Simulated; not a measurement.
# TaSnO3: relaxation and properties, part 3 of 3

The task, for TaSnO3: find the equilibrium cell, compute bands, density of states and charges and compare with the cell as listed.

DFT PBEsol, scalar-relativistic, plane waves, PAW. Earlier steps stand in the parts before.

## Step 7: The cell as listed, for comparison

Input file input.yaml:

```yaml
crystal:
  lattice:
    - [3.88, 0.0, 0.0]
    - [0.0, 3.88, 0.0]
    - [0.0, 0.0, 3.88]
  atoms:
    - { symbol: Ta, position: [0.5, 0.5, 0.5] }
    - { symbol: Sn, position: [0.0, 0.0, 0.0] }
    - { symbol: O, position: [0.0, 0.5, 0.5] }
    - { symbol: O, position: [0.5, 0.0, 0.5] }
    - { symbol: O, position: [0.5, 0.5, 0.0] }
basis:
  ecutwfc: 420
kpoints:
  mp_grid: { grid: [10, 10, 10] }
hamiltonian:
  xc: pbesol
scf:
  occupations: { method: gaussian, width: 0.1 }
output:
  forces: true
  stress: true
  eigenvalues: true
  populations: true
```

The run is started by

```
> dft run input.yaml --threads 1 --pin off --max-ram 2560MiB --backend cpu --events-out ev --progress --plain --runs-dir out
```

The log of the run, cut to the lines that bear on the results:

```text
Warning: RAYON_NUM_THREADS=1 ignored (pool sized by the plan → 1); use --threads N
[...]
Pseudopotentials: kind: paw
Pseudopotential: Ta, paw, valence charge 13, recommended cutoff 420 eV (normal), Ta.paw
Pseudopotential: Sn, paw, valence charge 14, recommended cutoff 420 eV (normal), Sn.paw
Pseudopotential: O, paw, valence charge 6, recommended cutoff 420 eV (normal), O.paw
Functional definition: PBEsol
[...]
Crystal: 5 atoms, lattice volume = 58.411 Å³
[...]
--- Stress (GPa, compression-positive) ---
       28.947798       0.000000       0.000000
        0.000000      28.947798       0.000000
        0.000000       0.000000      28.947798
  P = ⅓ Tr σ = 28.9478 GPa (289.478 kbar)
--- Band table (eV; the first three rows and the last of 56) ---
[... band rows left out ...]
[...]
--- Löwdin populations: 5 sites ---
  site symbol       q [e]
     0     Ta     11.6713
     1     Sn     13.2364
     2      O      6.6398
     3      O      6.6398
     4      O      6.6398
  spilling = 0.003842 (of n_electrons = 45.000000)
```

Run time: 10 s. Hardware: 1 thread of Arm Neoverse N1, shared host; peak memory 0.37 GiB.

Site by site:

| atom | Löwdin electrons |
| --- | --- |
| Ta1 | 11.67 |
| Sn2 | 13.24 |
| O3 | 6.64 |
| O4 | 6.64 |
| O5 | 6.64 |

The Löwdin counts miss 0.17 of the 45 electrons, which the atomic orbitals do not span, so they are no charges.

## Step 8: Summary of results

This closing draws on all 3 parts. Changes of volume or cell count from the first structure of part 1.

| quantity | value |
| --- | --- |
| relaxed cell | a = 4.025 Å, b = 4.025 Å, c = 4.025 Å, α = 90.00°, β = 90.00°, γ = 90.00° |
| space group (0.01 Å) | Pm-3m (No. 221) |
| volume | 13.04 Å³/atom |
| formation energy (elements from runs with the same settings, not shown) | -2.02 eV/atom |
| gap | none (metal) |
| states at the Fermi level | 2.50 per eV per cell |
| Bader charges | Ta +2.64, Sn +1.20, O -1.28 e |
| listed cell | 111.2 meV/atom above the relaxed cell, 28.9 GPa, gap none (metal) |

In words: The relaxed volume is 11.6 % larger than at the start. A change this large, from a start under high stress, points beyond the functional: the entry may be disordered, lack atoms or hold sites in another order than in this ordered cell, or the electronic state differs. Bands cross the Fermi level: a metal at this level of theory. Of the projected weight within 0.25 eV of the Fermi level, the largest part is Ta 5d (47 %) and Sn 5p (37 %). Bader charges reach 2.6 e, so charge transfer in this metal is strong. Held at the listed cell, the crystal is under 28.9 GPa and lies 111.2 meV/atom higher. Spin-orbit coupling is left out, which matters for the bands of Ta. Some metallic runs here have no spin polarisation while others do; where cell and settings agree, the difference is what magnetism gains.
